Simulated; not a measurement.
Program: an electronic-structure code.

The input (input.yaml):

```yaml
crystal:
  lattice:
    - [-12.567295, 0.0, 0.0]
    - [0.0, -7.478218, 0.0]
    - [-3.460126, 0.0, 7.570113]
  atoms:
    - { symbol: K, position: [0.798181, 0.5, 0.745112] }
    - { symbol: K, position: [0.201819, 0.5, 0.254888] }
    - { symbol: P, position: [0.475698, 0.5, 0.649999] }
    - { symbol: P, position: [0.524302, 0.5, 0.350001] }
    - { symbol: Se, position: [0.286034, 0.5, 0.797971] }
    - { symbol: Se, position: [0.072336, 0.250462, 0.675146] }
    - { symbol: Se, position: [0.072336, 0.749538, 0.675146] }
    - { symbol: Se, position: [0.927664, 0.250462, 0.324854] }
    - { symbol: Se, position: [0.927664, 0.749538, 0.324854] }
    - { symbol: Se, position: [0.713966, 0.5, 0.202029] }
    - { symbol: Au, position: [0.0, 0.256915, 0.0] }
    - { symbol: Au, position: [0.0, 0.743085, 0.0] }
    - { symbol: K, position: [0.298181, 0.0, 0.745112] }
    - { symbol: P, position: [0.975698, 0.0, 0.649999] }
    - { symbol: P, position: [0.024302, 0.0, 0.350001] }
    - { symbol: Se, position: [0.786034, 0.0, 0.797971] }
    - { symbol: Se, position: [0.572336, 0.750462, 0.675146] }
    - { symbol: Se, position: [0.572336, 0.249538, 0.675146] }
    - { symbol: Se, position: [0.427664, 0.750462, 0.324854] }
    - { symbol: Se, position: [0.427664, 0.249538, 0.324854] }
    - { symbol: Se, position: [0.213966, 0.0, 0.202029] }
    - { symbol: Au, position: [0.5, 0.756915, 0.0] }
    - { symbol: Au, position: [0.5, 0.243085, 0.0] }
basis:
  ecutwfc: 420.0
kpoints:
  mp_grid: { grid: [1, 1, 1] }
hamiltonian:
  xc: pbesol
scf:
  occupations: { method: fermi_dirac, width: 0.05 }
  lower_state_search: "off"
md:
  timestep: 2
  n_steps: 400
  ensemble: npt_langevin
  temperature: 500.0
  initial_velocities: maxwell_boltzmann
  seed: 460209
  friction: 0.05
  pressure: 1.0
  fix_cell: [angles]
```

Run as:

```bash
$ dft run input.yaml --threads 2 --pin off --max-ram 5120MiB --backend cpu --events-out ev --progress --plain --runs-dir out
```

Question: What happens?

Answer: The program refused the input.

```
Error: invalid value for `md.fix_cell`: [angles] moves the lengths of a cell of three orthogonal vectors, or of a hexagonal pair and its axis, to one part in 10,000 — type the conventional cell (crystal.reduce_to_primitive: false), its vectors to more digits where they are rounded, or move the angles too (md.fix_cell: [])
```

The PBEsol dynamics run behind this (23 atoms in its input) lasted 0.27 s of wall time on 2 threads of Intel Xeon Platinum 8259CL (Skylake/Cascade Lake), with a peak memory of 0.13 GiB. The host was shared with other jobs. The program was a development build.
